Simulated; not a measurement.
# BaTiO3: stress in a strained cell

Aim: deform BaTiO3 (zz strain of +2 %) and compute stress, forces and field gradients with LAPW, PAW and all-electron datasets made for the crystal.

Method: DFT PBE, scalar-relativistic.

### 1 The system as given

The structure is cubic, space group Pm-3m (No. 221). Conventional cell: a = 4.007 Å, b = 4.007 Å, c = 4.007 Å, α = 90.00°, β = 90.00°, γ = 90.00°. Ba (site symmetry m-3m) has 12 O at 2.83 Å as nearest neighbours. Ti (site symmetry m-3m) is surrounded by 6 O at 2.00 Å. O (site symmetry 4/mmm) has 2 Ti at 2.00 Å and 4 Ba at 2.83 Å as nearest neighbours.

Structure file:

```cif
data_structure
_symmetry_space_group_name_H-M 'P 1'
_symmetry_Int_Tables_number 1
_cell_length_a 4.0073
_cell_length_b 4.0073
_cell_length_c 4.0073
_cell_angle_alpha 90.000
_cell_angle_beta 90.000
_cell_angle_gamma 90.000
_cell_volume 64.35
loop_
_atom_site_label
_atom_site_type_symbol
_atom_site_fract_x
_atom_site_fract_y
_atom_site_fract_z
_atom_site_occupancy
Ba1 Ba 0.50000 0.50000 0.50000 1
Ti1 Ti 0.00000 0.00000 0.00000 1
O1 O 0.50000 0.00000 0.00000 1
O2 O 0.00000 0.50000 0.00000 1
O3 O 0.00000 0.00000 0.50000 1
```

Atoms are numbered in the order of the input: Ba1, Ti2, O3, O4, O5.

### 2 After the deformation

Space group Pm-3m before, P4/mmm after.

### 3 LAPW, all electrons

File input.yaml:

```yaml
crystal:
  lattice:
    - [4.0073, 0.0, 0.0]
    - [0.0, 4.0073, 0.0]
    - [0.0, 0.0, 4.087446]
  atoms:
    - { symbol: Ba, position: [0.5, 0.5, 0.5] }
    - { symbol: Ti, position: [0.0, 0.0, 0.0] }
    - { symbol: O, position: [0.5, 0.0, 0.0] }
    - { symbol: O, position: [0.0, 0.5, 0.0] }
    - { symbol: O, position: [0.0, 0.0, 0.5] }
kpoints:
  mp_grid: { grid: [8, 8, 8] }
  band_path:
    path:
      - [0.0, 0.0, 0.0]
      - [0.0, 0.5, 0.0]
      - [0.5, 0.5, 0.0]
      - [0.0, 0.0, 0.0]
      - [0.0, 0.0, 0.5]
      - [0.0, 0.5, 0.5]
      - [0.5, 0.5, 0.5]
      - [0.0, 0.0, 0.5]
      - [0.0, 0.5, 0.0]
    npoints: 5
scf:
  occupations: { method: fermi_dirac, width: 0.05 }
hamiltonian:
  xc: pbe
  pseudopotentials: { kind: all_electron, lapw: { basis_error: 0.001 } }
output:
  forces: true
  stress: true
  eigenvalues: true
```

Started as:

```sh
> dft run input.yaml --threads 2 --pin off --max-ram 6144MiB --backend cpu --events-out ev --progress --plain --runs-dir out
```

Log:

```text
LAPW: plane waves up to 10.070 Å⁻¹, error target 1.0e-3 eV per atom; small_component_spin mean_spin; O in spheres of 0.934 Å, 8 of its electrons in bands, Dirac shells []; Ti in spheres of 1.070 Å, 20 of its electrons in bands, Dirac shells []; Ba in spheres of 1.155 Å, 28 of its electrons in bands, Dirac shells []
Engine: dft
Pseudopotentials: kind: all_electron
Pseudopotential: Ba, LAPW, valence charge 28, Koelling and Harmon's equation, gaussian nucleus
Pseudopotential: Ti, LAPW, valence charge 20, Koelling and Harmon's equation, gaussian nucleus
Pseudopotential: O, LAPW, valence charge 8, Koelling and Harmon's equation, gaussian nucleus
Functional definition: PBE
  parameter kappa = 0.804
  parameter beta = 0.06672455060314922
  exchange = pbe_x(kappa = kappa, mu = beta*pi^2/3)
  correlation = pbe_c(beta = beta)
Crystal: 5 atoms, lattice volume = 65.638 Å³
Basis set: ecut = 386.321000254042 eV, 1157 PW (Γ), exchange–correlation at level 2
Bands: 44, of which v1, the nominal top of the filled ones, is band 36 counted from 1 (35 counted from 0)
Symmetry: 16 space group operations
Space group: P4/mmm (ITA 123), of the structure as read, at distance tolerance 4.0e-5 Å
k-points: 75 of 512
Non-local potential: Ba, projectors of the file, none
Non-local potential: Ti, projectors of the file, none
Non-local potential: O, projectors of the file, none
Initial density: superposition of atomic densities (chi_scale 0.1, normalization cell, long waves kept (reshape's long-wave potential 0.00 eV rms))
Initial wavefunctions: plane waves of lowest kinetic energy (no species holds an atomic orbital)
Functional: x = pbe(κ = 0.804, μ = 0.2195149727645171), c = pbe(β = 0.06672455060314922)
iter 1 solved again at ethr=1.92e-2 eV; its pass at ethr=1.00e-1 eV (dr2=1.38e1 eV) is discarded
SCF iter   1: F=—  HF=-250765.248307 eV  |F-HF|=—  |Δ(HF+E_count)|=         —  Δρ=1.32e-1  dr2=1.38e1  ethr=1.92e-2  ⟨swp⟩=2.0  Hψ=21331  notcnv=0
preconditioner: auto → Resta (q_TF=auto, 2.771 Å⁻¹)  ε∞=3.3  [insulator: Δε(μ)=6.062 eV  Ē_g=18.734 eV  σ=0.050 eV  W_gap=1.00  n_scr=26 (ndim 8)  ℏωp=28.3 eV  f_vac=0.000  D(μ)=0.00/eV (n_scr^D=0)  ε∞_Penn≈3.3]
SCF iter   2: F=—  HF=-250761.735285 eV  |F-HF|=—  |Δ(HF+E_count)|=    3.51e0  Δρ=1.07e-1  dr2=1.12e1  ethr=1.92e-2  ⟨swp⟩=3.0  Hψ=11337  notcnv=0
preconditioner: auto → Kerker (q_TF=auto, 2.771 Å⁻¹)  [metal: Δε(μ)=0.006 eV  Ē_g=11.954 eV  σ=0.050 eV  W_gap=0.03  n_scr=26 (ndim 8)  ℏωp=25.9 eV  f_vac=0.000  D(μ)=2.67/eV (n_scr^D=26)]
SCF iter   3: F=—  HF=-250759.241042 eV  |F-HF|=—  |Δ(HF+E_count)|=    2.49e0  Δρ=4.88e-2  dr2=2.00e0  ethr=1.55e-2  ⟨swp⟩=3.0  Hψ=9945  notcnv=0
SCF iter   4: F=—  HF=-250758.874330 eV  |F-HF|=—  |Δ(HF+E_count)|=   3.67e-1  Δρ=2.83e-2  dr2=6.73e-1  ethr=2.78e-3  ⟨swp⟩=2.0  Hψ=10746  notcnv=0
SCF iter   5: F=—  HF=-250758.935588 eV  |F-HF|=—  |Δ(HF+E_count)|=         —  Δρ=2.12e-2  dr2=4.59e-1  ethr=9.35e-4  ⟨swp⟩=3.0  Hψ=11283  notcnv=0
the basis was enlarged: its passes take 171.0 KiB over the memory plan, 2 of 2 planned eigensolver slots
SCF iter   6: F=—  HF=-250758.829740 eV  |F-HF|=—  |Δ(HF+E_count)|=   1.06e-1  Δρ=1.09e-2  dr2=1.24e-1  ethr=6.38e-4  ⟨swp⟩=2.0  Hψ=10083  notcnv=0
SCF iter   7: F=—  HF=-250758.801171 eV  |F-HF|=—  |Δ(HF+E_count)|=   2.86e-2  Δρ=4.65e-3  dr2=2.46e-2  ethr=1.72e-4  ⟨swp⟩=2.0  Hψ=10673  notcnv=0
SCF iter   8: F=—  HF=-250758.795108 eV  |F-HF|=—  |Δ(HF+E_count)|=   6.06e-3  Δρ=2.06e-3  dr2=5.94e-3  ethr=3.41e-5  ⟨swp⟩=2.0  Hψ=10291  notcnv=0
SCF iter   9: F=—  HF=-250758.793953 eV  |F-HF|=—  |Δ(HF+E_count)|=   1.15e-3  Δρ=1.01e-3  dr2=1.26e-3  ethr=8.24e-6  ⟨swp⟩=2.0  Hψ=10403  notcnv=0
iter 10 solved again at ethr=2.68e-8 eV; its pass at ethr=1.75e-6 eV (dr2=1.93e-5 eV) is discarded
SCF iter  10: F=—  HF=-250758.793634 eV  |F-HF|=—  |Δ(HF+E_count)|=   3.19e-4  Δρ=1.36e-4  dr2=1.92e-5  ethr=2.68e-8  ⟨swp⟩=2.0  Hψ=16991  notcnv=0
SCF iter  11: F=—  HF=-250758.793626 eV  |F-HF|=—  |Δ(HF+E_count)|=   7.58e-6  Δρ=3.94e-5  dr2=7.58e-7  ethr=2.67e-8  ⟨swp⟩=2.0  Hψ=10275  notcnv=0
SCF iter  12: F=—  HF=-250758.793627 eV  |F-HF|=—  |Δ(HF+E_count)|=   5.31e-7  Δρ=1.62e-5  dr2=1.82e-7  ethr=1.05e-9  ⟨swp⟩=3.0  Hψ=10886  notcnv=0
SCF iter  13: F=-250758.793627 eV  HF=-250758.793627 eV  |F-HF|=5.22e-8  |Δ(HF+E_count)|=   4.58e-8  Δρ=7.71e-6  dr2=5.53e-8  ethr=2.53e-10  ⟨swp⟩=3.0  Hψ=10791  notcnv=0
SCF 1 converged in 13 iterations: F = -250758.793627 eV  dr2 = 5.53e-8
NSCF: frozen V_eff on 41 k-points
SCF converged after 13 iterations
Free energy (F): -250758.793627 eV
Harris-Foulkes:  -250758.793627 eV  (|F-HF|=5.22e-8)
Internal energy: -250758.793627 eV  (E = F + TS)
E sigma→0 (E₀):  -250758.793627 eV
Fermi energy:    12.783167 eV
--- Per-component energies (eV) ---
  E_band       = -8715.935223
  E_kinetic    = 265474.820715
  E_xc         = -7242.023276
  E_electrostatic = -508991.591065  (all electrons and nuclei)
  E_smearing   = -0.000000  (= −TS)
  E_closure    = 0.000000  (closes the sum)
  E_atoms      = -250719.731630  (free atoms, spherical and without spin; not in F)
  Σ components = -250758.793627   (vs F -250758.793627, Δ=0.00e0)
  Basis errors (estimates in eV, not in F): energy 5.2e-4 per atom: plane waves 4.8e-4 (2.7e-4 summed), levels above the bands 1.1e-66, relativity 7.2e-8, radial functions 4.1e-5, core shells 3.8e-8; eigenvalues (radial functions only) 8.4e-6; not estimated: angular momenta, meshes, grids; target (lapw.basis_error) 1.0e-3; muffin-tin radii O 0.934 Å, Ti 1.070 Å, Ba 1.155 Å
--- Forces (eV/Å), atoms counted from 1 ---
  atom   1  Ba    -0.00000000    -0.00000000    -0.00000000
  atom   2  Ti     0.00000000     0.00000000     0.00000000
  atom   3  O      0.00000000    -0.00000000    -0.00000000
  atom   4  O     -0.00000000     0.00000000     0.00000000
  atom   5  O     -0.00000000    -0.00000000     0.00000000
  max |Σ_I F_I| component: 2.76e-29 eV/Å
--- Stress (GPa, compression-positive) ---
       -0.533076       0.000000       0.000000
        0.000000      -0.533076       0.000000
        0.000000       0.000000      -3.799889
  P = ⅓ Tr σ = -1.6220 GPa (-16.220 kbar)
--- Band table (eV; the first three rows and the last of 75) ---
  k-point 0: bands = ["-519.6140", "-492.0865", "-492.0865", "-492.0234", "-426.8529", "-426.8452", "-426.8452", "-222.4393", "-159.5613", "-159.5613", "-159.5613", "-68.3494", "-68.3488", "-68.3473", "-68.3473", "-68.3467", "-44.7666", "-20.9781", "-20.9781", "-20.9722", "-12.8165", "-4.9180", "-4.2794", "-4.1827", "1.9575", "2.0206", "2.0206", "9.5873", "9.6164", "9.6164", "10.7675", "10.8368", "10.8368", "11.7396", "11.7605", "11.7605", "13.6285", "13.6285", "13.6617", "15.6138", "15.7602", "16.9294", "17.1247", "19.0998"]
  k-point 1: bands = ["-519.6140", "-492.0865", "-492.0865", "-492.0234", "-426.8529", "-426.8452", "-426.8452", "-222.4393", "-159.5613", "-159.5613", "-159.5613", "-68.3494", "-68.3488", "-68.3473", "-68.3473", "-68.3467", "-44.7665", "-20.9780", "-20.9779", "-20.9779", "-12.8025", "-4.9369", "-4.2756", "-4.1640", "2.0197", "2.0405", "2.0405", "9.3680", "9.5752", "9.5752", "10.6535", "10.6957", "10.6957", "11.3535", "11.6523", "11.6523", "13.6771", "13.9111", "13.9111", "15.7609", "16.0321", "17.1864", "17.3896", "19.4527"]
  k-point 2: bands = ["-519.6140", "-492.0865", "-492.0865", "-492.0234", "-426.8529", "-426.8452", "-426.8452", "-222.4393", "-159.5613", "-159.5613", "-159.5613", "-68.3494", "-68.3487", "-68.3473", "-68.3473", "-68.3467", "-44.7663", "-20.9919", "-20.9774", "-20.9774", "-12.7682", "-5.0090", "-4.2662", "-4.0851", "2.0898", "2.0898", "2.1683", "8.8473", "9.4468", "9.4468", "10.4022", "10.4438", "10.4438", "10.6633", "11.4505", "11.4505", "13.7148", "14.4875", "14.4875", "15.7623", "16.7928", "17.8186", "18.0852", "20.3270"]
  k-point 74: bands = ["-519.6140", "-492.0865", "-492.0865", "-492.0234", "-426.8529", "-426.8452", "-426.8452", "-222.4393", "-159.5613", "-159.5613", "-159.5613", "-68.3493", "-68.3487", "-68.3473", "-68.3473", "-68.3467", "-44.7640", "-21.0237", "-21.0237", "-21.0061", "-12.5785", "-4.0461", "-4.0461", "-3.9811", "1.3124", "1.3124", "1.3781", "7.4768", "8.0659", "8.2537", "9.4097", "9.5894", "9.5894", "11.8722", "11.8722", "11.9141", "15.9209", "15.9209", "16.0085", "18.5707", "18.5707", "18.6756", "19.2048", "19.5111"]
```

Wall time 73 s (2 threads of Arm Neoverse V1, shared host); peak memory 0.94 GiB.

In short: pressure -1.62 GPa; gap 1.71 eV, indirect from A to Γ.

### 4 PAW with frozen cores

File input.yaml:

```yaml
crystal:
  lattice:
    - [4.0073, 0.0, 0.0]
    - [0.0, 4.0073, 0.0]
    - [0.0, 0.0, 4.087446]
  atoms:
    - { symbol: Ba, position: [0.5, 0.5, 0.5] }
    - { symbol: Ti, position: [0.0, 0.0, 0.0] }
    - { symbol: O, position: [0.5, 0.0, 0.0] }
    - { symbol: O, position: [0.0, 0.5, 0.0] }
    - { symbol: O, position: [0.0, 0.0, 0.5] }
kpoints:
  mp_grid: { grid: [8, 8, 8] }
scf:
  occupations: { method: fermi_dirac, width: 0.05 }
hamiltonian:
  xc: pbe
  pseudopotentials: { kind: paw }
output:
  forces: true
  stress: true
  eigenvalues: true
  efg: { contact_densities: true }
```

Started as:

```sh
> dft run input.yaml --threads 2 --pin off --max-ram 6144MiB --backend cpu --events-out ev --progress --plain --runs-dir out
```

Log:

```text
Ba: output.efg is read without spin–orbit coupling, which moves field gradients at and beside such atoms by some per cent and up to a factor of two; PAW files take it under magnetization.noncollinear and magnetization.spin_orbit
[... 1 set-up line as earlier in the session ...]
Pseudopotentials: kind: paw
Pseudopotential: Ba, paw, valence charge 10, recommended cutoff 420 eV (normal)
Pseudopotential: Ti, paw, valence charge 12, recommended cutoff 420 eV (normal)
Pseudopotential: O, paw, valence charge 6, recommended cutoff 420 eV (normal)
[... 5 set-up lines as earlier in the session ...]
Crystal: 5 atoms, lattice volume = 65.638 Å³
Basis set: ecut = 420 eV, 1301 PW (Γ), exchange–correlation on 54×54×60 points (8 copies of the dense FFT grid, shifted against one another)
Bands: 25, of which v1, the nominal top of the filled ones, is band 20 counted from 1 (19 counted from 0)
[... 2 set-up lines as earlier in the session ...]
k-points: 75 of 512
Non-local potential: Ba, projectors of the file, l = 0: 3, l = 1: 2, l = 2: 2, l = 3: 2
Non-local potential: Ti, projectors of the file, l = 0: 3, l = 1: 2, l = 2: 3, l = 3: 1
Non-local potential: O, projectors of the file, l = 0: 2, l = 1: 2, l = 2: 1
PAW form: soft (Blöchl's): semilocal exchange-correlation on the pseudo side does not see the compensation charge
PAW one-centre angular grid: Ba, 194 points (default); XC on 64 Gauss nodes
PAW one-centre angular grid: Ti, 590 points (default); XC on 64 Gauss nodes
PAW one-centre angular grid: O, 110 points (default); XC on 64 Gauss nodes
Initial density: superposition of atomic densities (neutral atoms: chi_scale 0, normalization atom), corrected by the library's trained network
Initial wavefunctions: pseudopotential atomic-orbital guess
[... 1 set-up line as earlier in the session ...]
SCF iter   1: F=—  HF=-10159.552909 eV  |F-HF|=—  |Δ(HF+E_count)|=         —  Δρ=1.53e-3  dr2=8.40e-4  ethr=1.77e-3  ⟨swp⟩=6.0  Hψ=9231  notcnv=0
preconditioner: auto → Resta (q_TF=auto, 2.512 Å⁻¹)  ε∞=5.9  [insulator: Δε(μ)=1.707 eV  Ē_g=11.675 eV  σ=0.050 eV  W_gap=1.00  n_scr=18 (ndim 8)  ℏωp=25.9 eV  f_vac=0.000  D(μ)=0.00/eV (n_scr^D=0)  ε∞_Penn≈5.9]
SCF iter   2: F=—  HF=-10159.553198 eV  |F-HF|=—  |Δ(HF+E_count)|=   2.89e-4  Δρ=7.29e-4  dr2=1.97e-4  ethr=2.10e-6  ⟨swp⟩=2.0  Hψ=3758  notcnv=0
SCF iter   3: F=—  HF=-10159.553338 eV  |F-HF|=—  |Δ(HF+E_count)|=   1.40e-4  Δρ=1.08e-4  dr2=1.27e-5  ethr=4.93e-7  ⟨swp⟩=2.8  Hψ=3091  notcnv=0
SCF iter   4: F=—  HF=-10159.553804 eV  |F-HF|=—  |Δ(HF+E_count)|=   4.66e-4  Δρ=4.12e-5  dr2=9.50e-7  ethr=3.17e-8  ⟨swp⟩=2.1  Hψ=3191  notcnv=0
iter 5 did not close the SCF: its close was put off for the readings that it lacked (scf_convergence_deferred on its scf_iter line)
SCF iter   5: F=-10159.553804 eV  HF=-10159.553804 eV  |F-HF|=3.62e-8  |Δ(HF+E_count)|=   9.04e-8  Δρ=1.11e-5  dr2=6.20e-8  ethr=2.37e-9  ⟨swp⟩=2.1  Hψ=3071  notcnv=0
SCF iter   6: F=-10159.553804 eV  HF=-10159.553804 eV  |F-HF|=1.44e-9  |Δ(HF+E_count)|=   4.97e-9  Δρ=3.62e-6  dr2=4.06e-9  ethr=1.55e-10  ⟨swp⟩=6.2  Hψ=8599  notcnv=0
SCF 1 converged in 6 iterations: F = -10159.553804 eV  dr2 = 4.06e-9
SCF converged after 6 iterations
Free energy (F): -10159.553804 eV
Harris-Foulkes:  -10159.553804 eV  (|F-HF|=1.44e-9)
Internal energy: -10159.553804 eV  (E = F + TS)
E sigma→0 (E₀):  -10159.553804 eV
Fermi energy:    10.878984 eV
--- Per-component energies (eV) ---
  E_band       = -153.659988
  E_kinetic    = 967.305987
  E_local      = -2122.382713  (includes V_loc(G=0)·N_el)
  E_nonlocal   = 203.247861
  E_hartree    = 825.851627
  E_xc         = -490.802391
  E_vxc        = -545.228167  (∫ρ·V_xc dr)
  E_paw        = -6744.069921  (= ΣΔE_a)
  E_vpaw       = -308.314707  (= ΣTr[D̂ρ^β])
  E_aug_tail   = 0.007393  (compensation charges beyond the density's cutoff)
  E_ewald      = -2798.711647
  E_smearing   = -0.000000  (= −TS)
  E_closure    = -0.000000  (closes the sum)
  Σ components = -10159.553804   (vs F -10159.553804, Δ=0.00e0)
--- Forces (eV/Å), atoms counted from 1 ---
  atom   1  Ba     0.00000000    -0.00000000    -0.00000000
  atom   2  Ti    -0.00000000    -0.00000000     0.00000000
  atom   3  O      0.00000000    -0.00000000    -0.00000000
  atom   4  O     -0.00000000     0.00000000    -0.00000000
  atom   5  O      0.00000000    -0.00000000     0.00000000
  max |Σ_I F_I| component: 2.97e-29 eV/Å
--- Stress (GPa, compression-positive) ---
       -0.549588       0.000000       0.000000
        0.000000      -0.549588       0.000000
        0.000000       0.000000      -3.821030
  P = ⅓ Tr σ = -1.6401 GPa (-16.401 kbar)
--- PAW observables at the nuclei: V_zz in 10²¹ V/m², potentials from the cell's mean, atoms counted from 1 ---
  atom   1  Ba V_zz =    +0.347930   η = 0.0000   by run symmetry: allowed
            electrostatic potential = -9627.448296 V   contact ρ = 2065457.321476 e/Å³
  atom   2  Ti V_zz =    +1.713622   η = 0.0000   by run symmetry: allowed
            electrostatic potential = -2529.548013 V   contact ρ = 56790.577789 e/Å³
  atom   3  O  V_zz =    +2.484075   η = 0.2684   by run symmetry: allowed
            electrostatic potential = -627.643762 V   contact ρ = 2157.493871 e/Å³
  atom   4  O  V_zz =    +2.484075   η = 0.2684   by run symmetry: allowed
            electrostatic potential = -627.643762 V   contact ρ = 2157.493871 e/Å³
  atom   5  O  V_zz =    +3.345603   η = 0.0000   by run symmetry: allowed
            electrostatic potential = -627.695067 V   contact ρ = 2157.471338 e/Å³
--- Band table (eV; the first three rows and the last of 75) ---
  k-point 0: bands = ["-46.6685", "-22.8783", "-22.8783", "-22.8717", "-14.7189", "-6.8253", "-6.1849", "-6.0883", "0.0537", "0.1168", "0.1168", "7.6825", "7.7127", "7.7127", "8.8616", "8.9308", "8.9308", "9.8340", "9.8550", "9.8550", "11.7272", "11.7272", "11.7602", "13.7120", "13.8583"]
  k-point 1: bands = ["-46.6684", "-22.8780", "-22.8780", "-22.8774", "-14.7049", "-6.8442", "-6.1811", "-6.0696", "0.1159", "0.1368", "0.1368", "7.4639", "7.6714", "7.6714", "8.7480", "8.7901", "8.7901", "9.4481", "9.7468", "9.7468", "11.7755", "12.0092", "12.0092", "13.8590", "14.1300"]
  k-point 2: bands = ["-46.6682", "-22.8911", "-22.8775", "-22.8775", "-14.6706", "-6.9161", "-6.1717", "-5.9908", "0.1862", "0.1862", "0.2645", "6.9425", "7.5426", "7.5426", "8.4964", "8.5385", "8.5385", "8.7581", "9.5454", "9.5454", "11.8131", "12.5845", "12.5845", "13.8603", "14.8900"]
  k-point 74: bands = ["-46.6663", "-22.9229", "-22.9229", "-22.9049", "-14.4806", "-5.9517", "-5.9517", "-5.8867", "-0.5916", "-0.5916", "-0.5258", "5.5720", "6.1590", "6.3471", "7.5041", "7.6840", "7.6840", "9.9649", "9.9649", "10.0065", "14.0153", "14.0153", "14.1022", "16.6678", "16.6678"]
```

Run time: 5.5 s. Hardware: 2 threads of Arm Neoverse V1, shared host; peak memory 0.48 GiB.

In short: pressure -1.64 GPa; gap on the k mesh 1.72 eV; Vzz Ba1 0.35 (η = 0.00), Ti2 1.71 (η = 0.00), O3 2.48 (η = 0.27), O5 3.35 (η = 0.00) (10²¹ V/m²).

[end of part 1 of 2]
